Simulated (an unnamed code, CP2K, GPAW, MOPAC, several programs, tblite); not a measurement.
# What cheap methods get right for RbCaCl3, part 2 of 2

Aim: run RbCaCl3 through methods of unlike cost and see what each gets, and at what price.

Several programs; a static lattice, no spin polarisation. Earlier steps stand in the parts before.

### Step 5. PBE/SZV (small basis, CP2K 2026.2)

File run.inp:

```
&GLOBAL
 PROJECT run
 RUN_TYPE ENERGY_FORCE
 PRINT_LEVEL LOW
&END GLOBAL
&FORCE_EVAL
 METHOD QS
 STRESS_TENSOR ANALYTICAL
 &DFT
  BASIS_SET_FILE_NAME BASIS_MOLOPT
  POTENTIAL_FILE_NAME GTH_POTENTIALS
  &QS
   EXTRAPOLATION USE_GUESS
  &END QS
  &MGRID
   CUTOFF 500
   REL_CUTOFF 50
  &END MGRID
  &XC
   &XC_FUNCTIONAL PBE
   &END XC_FUNCTIONAL
  &END XC
  &KPOINTS
   SCHEME MONKHORST-PACK 5 5 5
   SYMMETRY F
   FULL_GRID F
  &END KPOINTS
  &SCF
   ADDED_MOS 11
   EPS_SCF 1e-6
   MAX_SCF 80
   &DIAGONALIZATION
   &END DIAGONALIZATION
   &MIXING
    METHOD BROYDEN_MIXING
    ALPHA 0.3
   &END MIXING
   &SMEAR
    METHOD FERMI_DIRAC
    ELECTRONIC_TEMPERATURE [K] 232
   &END SMEAR
   &PRINT
    &ITERATION_INFO
    &END ITERATION_INFO
   &END PRINT
  &END SCF
  &PRINT
   &BAND_STRUCTURE
    FILE_NAME bands.bs
    ADDED_MOS 6
    &KPOINT_SET
     UNITS B_VECTOR
     SPECIAL_POINT 0.00000000 0.00000000 0.00000000
     NPOINTS 0
    &END KPOINT_SET
    &KPOINT_SET
     UNITS B_VECTOR
     SPECIAL_POINT -0.49999704 0.49999704 0.00000000
     NPOINTS 0
    &END KPOINT_SET
    &KPOINT_SET
     UNITS B_VECTOR
     SPECIAL_POINT -0.50000000 -0.50000000 0.50000000
     NPOINTS 0
    &END KPOINT_SET
    &KPOINT_SET
     UNITS B_VECTOR
     SPECIAL_POINT 0.00000000 0.00000000 0.50000000
     NPOINTS 0
    &END KPOINT_SET
    &KPOINT_SET
     UNITS B_VECTOR
     SPECIAL_POINT -0.50000000 0.00000000 0.50000000
     NPOINTS 0
    &END KPOINT_SET
    &KPOINT_SET
     UNITS B_VECTOR
     SPECIAL_POINT -0.50000000 0.00000000 0.00000000
     NPOINTS 0
    &END KPOINT_SET
    &KPOINT_SET
     UNITS B_VECTOR
     SPECIAL_POINT 0.25000000 0.00000000 0.00000000
     NPOINTS 0
    &END KPOINT_SET
    &KPOINT_SET
     UNITS B_VECTOR
     SPECIAL_POINT 0.00000000 0.25000000 0.00000000
     NPOINTS 0
    &END KPOINT_SET
    &KPOINT_SET
     UNITS B_VECTOR
     SPECIAL_POINT 0.00000000 0.00000000 0.25000000
     NPOINTS 0
    &END KPOINT_SET
    &KPOINT_SET
     UNITS B_VECTOR
     SPECIAL_POINT 0.25000000 0.25000000 0.00000000
     NPOINTS 0
    &END KPOINT_SET
    &KPOINT_SET
     UNITS B_VECTOR
     SPECIAL_POINT 0.25000000 0.00000000 0.25000000
     NPOINTS 0
    &END KPOINT_SET
    &KPOINT_SET
     UNITS B_VECTOR
     SPECIAL_POINT 0.00000000 0.25000000 0.25000000
     NPOINTS 0
    &END KPOINT_SET
    &KPOINT_SET
     UNITS B_VECTOR
     SPECIAL_POINT 0.25000000 0.25000000 0.25000000
     NPOINTS 0
    &END KPOINT_SET
   &END BAND_STRUCTURE
  &END PRINT
 &END DFT
 &SUBSYS
  &CELL
   A 5.36941858 0.00000000 0.00000000
   B 0.00003182 5.36941858 0.00000000
   C -0.00009273 -0.00009273 5.36939359
  &END CELL
  &COORD
   SCALED
   Rb 0.00187039 0.00187039 0.01190034
   Ca 0.50153061 0.50153061 0.51277962
   Cl 0.00151124 0.50106486 0.51305544
   Cl 0.50192941 0.50192941 0.01283717
   Cl 0.50106486 0.00151124 0.51305544
  &END COORD
  &KIND Rb
   BASIS_SET SZV-MOLOPT-SR-GTH
   POTENTIAL GTH-PBE
  &END KIND
  &KIND Ca
   BASIS_SET SZV-MOLOPT-SR-GTH
   POTENTIAL GTH-PBE
  &END KIND
  &KIND Cl
   BASIS_SET SZV-MOLOPT-SR-GTH
   POTENTIAL GTH-PBE
  &END KIND
 &END SUBSYS
 &PRINT
  &STRESS_TENSOR
  &END STRESS_TENSOR
  &FORCES
  &END FORCES
 &END PRINT
&END FORCE_EVAL
```

Started as:

```bash
cp2k.psmp -i run.inp
```

Log, shortened:

```text
[...]
 CP2K| version string:                                       CP2K version 2026.2
[...]
                             - Atoms:                                          5
[...]
                             - Spherical basis functions:                     22
[...]
 Number of electrons:                                                         40
[...]
     1 NoMix/Diag. 0.30E+00     1.90446248      -106.0900875118 -1.06E+02
[...]
    10 Broy./Diag. 0.30E+00     0.00000019      -105.9048995666 -1.92E-05
  *** SCF run converged in    10 steps ***
[...]
  Overlap energy of the core charge distribution:               0.00000000000000
  Self energy of the core charge distribution:               -220.10529747402788
  Core Hamiltonian energy:                                     52.90844741769644
  Hartree energy:                                              79.50876738130745
  Exchange-correlation energy:                                -18.21681689157239
  Electronic entropic energy:                                  -0.00000000000000
  Fermi energy:                                                 0.14257814239202
  Total energy:                                              -105.90489956659638
  Total energy (extrapolated to T->0):                       -105.90489956659638
[...]
 ENERGY| Total FORCE_EVAL ( QS ) energy [hartree]           -105.904900377934823
 FORCES| Atomic forces [hartree/bohr]
 FORCES|   Atom     x               y               z               |f|
 FORCES|      1 -4.64192890E-06 -4.64190135E-06  2.72497440E-05   2.80293293E-05
 FORCES|      2  5.24986785E-06  5.24983658E-06  5.12285515E-06   9.02028500E-06
 FORCES|      3  2.50384880E-05  9.80079045E-06 -6.32646571E-06   2.76225550E-05
 FORCES|      4 -2.02340458E-05 -2.02339259E-05 -3.13512709E-05   4.24467968E-05
 FORCES|      5  9.80093890E-06  2.50384300E-05 -6.32646568E-06   2.76225550E-05
 FORCES| Sum     1.52133201E-05  1.52132298E-05 -1.16316032E-05
 FORCES| Total atomic force                                       2.44577526E-05
[...]
```

Hardware: 2 threads of Arm Neoverse N1, shared host.

Gap 3.48 eV; pressure 3.7 GPa.

Further single points at scaled volumes (the reference cell, shape and fractional coordinates held; logs not shown):

| volume (Å³/atom) | energy (meV/atom, from the lowest) |
| --- | --- |
| 27.25 | 195.6 |
| 29.10 | 97.8 |
| 30.96 | 39.2 |
| 32.82 | 9.1 |
| 34.68 | 0.0 |

The lowest point lies at the end of the range, so no fit is made.

### Step 6. coarse PBE (low cutoff and mesh, the unnamed code)

File input.yaml:

```yaml
crystal:
  lattice:
    - [3.7967635211, -3.7967410363, 0.0003427875]
    - [3.7967635211, 3.7967410363, 0.0003427875]
    - [-0.000615913, 0.0, 5.3693935542]
  atoms:
    - { symbol: Rb, position: [0.0018703898, 0.0018703898, 0.0119003417] }
    - { symbol: Ca, position: [0.5015306138, 0.5015306138, 0.5127796178] }
    - { symbol: Cl, position: [0.0015112404, 0.5010648555, 0.5130554364] }
    - { symbol: Cl, position: [0.5019294105, 0.5019294105, 0.0128371677] }
    - { symbol: Cl, position: [0.5010648555, 0.0015112404, 0.5130554364] }
kpoints:
  mp_grid: { grid: [2, 2, 2] }
  band_path:
    path:
      - [0.0, 0.0, 0.0]
      - [-0.4999970371, 0.4999970371, 0.0]
      - [-0.5, -0.5, 0.5]
      - [0.0, 0.0, 0.5]
      - [-0.5, 0.0, 0.5]
      - [-0.5, 0.0, 0.0]
    npoints: 1
hamiltonian:
  xc: pbe
scf:
  occupations: { method: fermi_dirac, width: 0.02 }
  n_extra_bands: 5
output:
  forces: true
  stress: true
  eigenvalues: true
basis:
  ecutwfc: 260
```

Started as:

```bash
dft run input.yaml --threads 2 --pin off --max-ram 3686MiB --backend cpu --events-out ev --progress --plain --runs-dir out
```

Log, shortened:

```text
Warning: basis.ecutwfc = 260 eV is below the records' recommended 420 eV, and the density's cutoff is lower with it unless basis.ecutrho_ratio is high enough to keep the records' density cutoff: compare with a run at a higher cutoff
Warning: RAYON_NUM_THREADS=2 ignored (pool sized by the plan → 2); use --threads N
scf.n_extra_bands = 5 over 20 filled bands (N_el = 40.0): the run solves 25 bands
[...]
Pseudopotentials: kind: paw
Pseudopotential: Rb, paw, valence charge 9, recommended cutoff 420 eV (normal), Rb.paw
Pseudopotential: Ca, paw, valence charge 10, recommended cutoff 420 eV (normal), Ca.paw
Pseudopotential: Cl, paw, valence charge 7, recommended cutoff 420 eV (normal), Cl.paw
Functional definition: PBE
[...]
Crystal: 5 atoms, lattice volume = 154.803 Å³
Basis set: ecut = 260 eV, 1419 PW (Γ), exchange–correlation on 60×60×60 points (8 copies of the dense FFT grid, shifted against one another)
Bands: 25, of which v1, the nominal top of the filled ones, is band 20 counted from 1 (19 counted from 0)
[...]
Space group: Cm (ITA 8), of the structure as read, at distance tolerance 5.4e-5 Å
k-points: 6 of 8
[...]
SCF iter   1: F=—  HF=-8333.645022 eV  |F-HF|=—  |Δ(HF+E_count)|=         —  Δρ=3.55e-3  dr2=6.16e-3  ethr=1.77e-3  ⟨swp⟩=10.7  Hψ=876  notcnv=0
[...]
SCF iter   6: F=-8333.648152 eV  HF=-8333.648152 eV  |F-HF|=4.37e-9  |Δ(HF+E_count)|=   7.07e-8  Δρ=4.08e-6  dr2=5.05e-8  ethr=2.50e-10  ⟨swp⟩=9.2  Hψ=615  notcnv=0
[...]
NSCF: frozen V_eff on 6 k-points
SCF converged after 6 iterations
Free energy (F): -8333.648152 eV
[...]
E sigma→0 (E₀):  -8333.648152 eV
Fermi energy:    4.167605 eV
[...]
--- Forces (eV/Å), atoms counted from 1 ---
  atom   1  Rb    -0.00035821     0.00000000     0.00040615
  atom   2  Ca     0.00009139    -0.00000000    -0.00034956
  atom   3  Cl     0.00047761    -0.00043219     0.00011793
  atom   4  Cl    -0.00067398     0.00000000    -0.00031554
  atom   5  Cl     0.00047761     0.00043219     0.00011793
[...]
--- Stress (GPa, compression-positive) ---
        0.951858       0.000000       0.000157
        0.000000       0.952028      -0.000000
        0.000157      -0.000000       0.952217
  P = ⅓ Tr σ = 0.9520 GPa (9.520 kbar)
--- Band table (eV; the first three rows and the last of 6) ---
[... band rows left out ...]
[...]
```

Wall time 1.6 s (2 threads of Arm Neoverse N1, shared host); peak memory 0.29 GiB.

Gap 5.02 eV; pressure 1.0 GPa.

Further single points at scaled volumes (the reference cell, shape and fractional coordinates held; logs not shown):

| volume (Å³/atom) | energy (meV/atom, from the lowest) |
| --- | --- |
| 28.48 | 37.4 |
| 29.72 | 19.4 |
| 30.96 | 2.1 |
| 32.20 | 0.0 |
| 33.44 | 0.1 |
| 34.68 | 11.0 |

No fit is made from these points.

### Step 7. GLLB-SC (model potential, GPAW 26.7.0)

GLLB-SC adds a derivative discontinuity to the Kohn-Sham gap; it has no energy to relax with.

File run.py:

```python
import json
from ase import Atoms
from gpaw import GPAW, PW, FermiDirac

atoms = Atoms(['Rb', 'Ca', 'Cl', 'Cl', 'Cl'],
              cell=[[3.79676352, -3.79674104, 0.00034279], [3.79676352, 3.79674104, 0.00034279], [-0.00061591, 0.0, 5.36939355]],
              scaled_positions=[[0.00187039, 0.00187039, 0.011900342], [0.501530614, 0.501530614, 0.512779618], [0.00151124, 0.501064856, 0.513055436], [0.50192941, 0.50192941, 0.012837168], [0.501064856, 0.00151124, 0.513055436]],
              pbc=True)
calc = GPAW(mode=PW(400), xc='GLLBSC', kpts={'size': (4, 4, 4), 'gamma': True},
            occupations=FermiDirac(0.02), maxiter=100, legacy_gpaw=True, txt='gpaw.txt')
atoms.calc = calc
res = {'energy': atoms.get_potential_energy(force_consistent=True)}
res['electrons'] = calc.get_number_of_electrons()
res['k'] = calc.get_ibz_k_points().tolist()
res['levels'] = [calc.get_eigenvalues(kpt=i).tolist() for i in range(len(res['k']))]
points = [[0.0, 0.0, 0.0], [-0.499997, 0.499997, 0.0], [-0.5, -0.5, 0.5], [0.0, 0.0, 0.5], [-0.5, 0.0, 0.5], [-0.5, 0.0, 0.0]]
bands = calc.fixed_density(kpts=points, symmetry='off', nbands=round(res['electrons']) // 2 + 6, convergence={'bands': -2}, txt='bands.txt')
res['points'] = [bands.get_eigenvalues(kpt=i).tolist() for i in range(len(points))]
homo, lumo = bands.get_homo_lumo()
potential = calc.hamiltonian.xc.response.calculate_discontinuity_potential(homo, lumo)
res['discontinuity'] = bands.hamiltonian.xc.response.calculate_discontinuity(potential)
json.dump(res, open('results.json', 'w'))
print('free energy (eV):', round(res['energy'], 5))
```

Started as:

```bash
python run.py
```

Log, shortened:

```text
[...]
  mode: {ecut: 400.0,
[...]
    cutoffs:
[...]
  Cutoff energy: 400.000 eV
[...]
  Total Charge: 0.000000
[...]
Number of atoms: 5
[...]
Number of bands in calculation: 22
Number of valence electrons: 40
[...]
iter:   1   -23.116840
[...]
iter:  17   -20.377717c  -8.20c -4.69c
Converged after 17 iterations.
Dipole moment: (-1.211313, -0.000000, -6.336681) |e|*Ang
Energy contributions relative to reference atoms: (reference = -137146.070756)
Kinetic:        +47.281616
Potential:      -41.972905
External:        +0.000000
XC:             -24.850321
Entropy (-ST):   -0.000000
Local:           -0.836107
SIC:             +0.000000
--------------------------
Free energy:    -20.377717
Extrapolated:   -20.377717
GLLBSC response reference energy: -2.20326 eV (from HOMO)
[...]
 Kpt  Band  Eigenvalues  Occupancy
  0    18     -2.39225    2.00000
  0    19     -2.39166    2.00000
  0    20      4.32325    0.00000
  0    21      7.15260    0.00000
  1    18     -2.46275    2.00000
  1    19     -2.46256    2.00000
  1    20      4.93770    0.00000
  1    21      6.39527    0.00000
Fermi level: -0.65328
Gap: 6.527 eV
Transition (v -> c):
  (s=0, k=23, n=19, [0.50, 0.50, 0.50]) -> (s=0, k=0, n=20, [0.00, 0.00, 0.00])
Direct/indirect transitions are different
Direct gap: 6.715 eV
Transition at: (s=0, k=0, n=19, [0.00, 0.00, 0.00])
free energy (eV): -20.37772
```

Kohn-Sham gap 6.53 eV; with the derivative discontinuity of 2.89 eV the gap is 9.41 eV.

### Step 8. r2SCAN (plane waves, the unnamed code)

input.yaml, as its differences from that of step 6:

```diff
@@ -12,3 +12,3 @@
 kpoints:
-  mp_grid: { grid: [2, 2, 2] }
+  mp_grid: { grid: [6, 6, 6] }
   band_path:
@@ -23,5 +23,5 @@
 hamiltonian:
-  xc: pbe
+  xc: r2scan
 scf:
-  occupations: { method: fermi_dirac, width: 0.02 }
+  occupations: { method: fixed }
   n_extra_bands: 5
@@ -31,3 +31 @@
   eigenvalues: true
-basis:
-  ecutwfc: 260
```

Started as:

```bash
dft run input.yaml --threads 2 --pin off --max-ram 3686MiB --backend cpu --events-out ev --progress --plain --runs-dir out
```

Log, shortened:

```text
Warning: RAYON_NUM_THREADS=2 ignored (pool sized by the plan → 2); use --threads N
scf.n_extra_bands = 5 over 20 filled bands (N_el = 40.0): the run solves 25 bands
[...]
[... 1 set-up line as earlier in the session ...]
Pseudopotential: Rb, paw, valence charge 9, recommended cutoff 500 eV (meta_gga), Rb.paw
Pseudopotential: Ca, paw, valence charge 10, recommended cutoff 500 eV (meta_gga), Ca.paw
Pseudopotential: Cl, paw, valence charge 7, recommended cutoff 500 eV (meta_gga), Cl.paw
Functional definition: r2SCAN
[...]
Crystal: 5 atoms, lattice volume = 154.803 Å³
Basis set: ecut = 500 eV, 3887 PW (Γ), exchange–correlation on 160×160×160 points (64 copies of the dense FFT grid, shifted against one another)
Bands: 25, of which v1, the nominal top of the filled ones, is band 20 counted from 1 (19 counted from 0)
Symmetry: 2 space group operations
[... 1 set-up line as earlier in the session ...]
[...]
SCF iter   6: F=-8363.055195 eV  HF=-8363.055195 eV  |F-HF|=5.93e-9  |Δ(HF+E_count)|=   2.72e-7  Δρ=2.55e-6  dr2=1.03e-8  dr2_τ=1.45e-9  ethr=2.50e-10  ⟨swp⟩=16.2  Hψ=12133  notcnv=0
[...]
NSCF: frozen V_eff on 6 k-points
SCF converged after 6 iterations
Free energy (F): -8363.055195 eV
[...]
E sigma→0 (E₀):  -8363.055195 eV
Fermi energy:    1.225207 eV
[...]
--- Forces (eV/Å), atoms counted from 1 ---
  atom   1  Rb    -0.00045764     0.00000000     0.00054674
  atom   2  Ca    -0.00053510    -0.00000000     0.00028245
  atom   3  Cl     0.00083600     0.00017220    -0.00019000
  atom   4  Cl    -0.00155773     0.00000000    -0.00062753
  atom   5  Cl     0.00083600    -0.00017220    -0.00019000
[...]
--- Stress (GPa, compression-positive) ---
       -0.006681       0.000000       0.000158
        0.000000      -0.006501      -0.000000
        0.000158      -0.000000      -0.006318
  P = ⅓ Tr σ = -0.0065 GPa (-0.065 kbar)
--- Band table (eV; the first three rows and the last of 68) ---
[... band rows left out ...]
[...]
```

Wall time 62 s (2 threads of Arm Neoverse N1, shared host); peak memory 0.71 GiB.

Gap 5.74 eV; pressure 0.0 GPa.

An earlier relaxation at this level, not shown, gives 30.96 Å³ an atom.

Further single points at scaled volumes (its own cell, shape and fractional coordinates held; logs not shown):

| volume (Å³/atom) | energy (meV/atom, from the lowest) |
| --- | --- |
| 29.10 | 10.6 |
| 30.03 | 2.5 |
| 30.96 | 0.0 |
| 31.89 | 2.3 |
| 32.82 | 8.6 |

A third-order Birch-Murnaghan fit gives V₀ = 30.95 Å³ an atom and B₀ = 27 GPa, with shape and fractional coordinates held.

### Step 9. Cost against accuracy

Run the same way but not shown above: PM6, GFN2-xTB (tblite), PBE.

Gap and time are those of the single point on the reference cell; the volume comes from each method's relaxation, or else from its energy curve; the modulus is at fixed shape. Times are rough (shared host). GLLB-SC's gap includes its derivative discontinuity.

| method | kind | gap (eV) | volume (Å³/atom) | B₀ (GPa) | atoms computed | CPU time |
| --- | --- | --- | --- | --- | --- | --- |
| PM6 | semi-empirical | 9.13 | – | – | 80 | – |
| PM7 | semi-empirical | 1.83 | – | – | 80 | – |
| GFN1-xTB (tblite) | tight binding | – | – | – | 80 | – |
| GFN2-xTB (tblite) | tight binding | 3.83 | – | – | 80 | – |
| PBE/DZVP | small basis | 5.02 | 32.13 | 24 | 5 | – |
| PBE/SZV | small basis | 3.48 | – | – | 5 | – |
| coarse PBE | low cutoff and mesh | 5.02 | – | – | 5 | 3 s |
| GLLB-SC | model potential | 9.41 | – | – | 5 | – |
| PBE | plane waves | 5.04 | 31.95 | 24 | 5 | 53 s |
| r2SCAN | plane waves | 5.74 | 30.96 | 27 | 5 | 2.1 min |

### Step 10. Results

This closing draws on all 2 parts.

| quantity | value |
| --- | --- |
| r2SCAN | gap 5.74 eV, 30.96 Å³/atom, B₀ 27 GPa |
| gap: nearest and farthest of the other methods | PBE/DZVP, coarse PBE (about 0.72 eV off); PM7 (-3.92 eV) |

What this shows: For the gap (full PBE left aside), PBE/DZVP, coarse PBE tie for nearest to r2SCAN; PM7 is farthest. A minimal basis or a coarse cutoff and mesh shifts results by its own error, so closeness to r2SCAN can be chance. Cluster runs see only the k-points that fold onto the zone centre, so their gaps can miss the band edges. GLLB-SC is compared with its derivative discontinuity added. GFN1-xTB (tblite) ended in an unphysical state and is left out of the comparison. No volume is given for PM6, PM7, GFN2-xTB (tblite), PBE/SZV, coarse PBE, which can hide a larger miss. CPU times run from 3 s (coarse PBE) to 2.1 min (r2SCAN). r2SCAN is a yardstick, not the truth: it usually gives gaps below the measured ones.
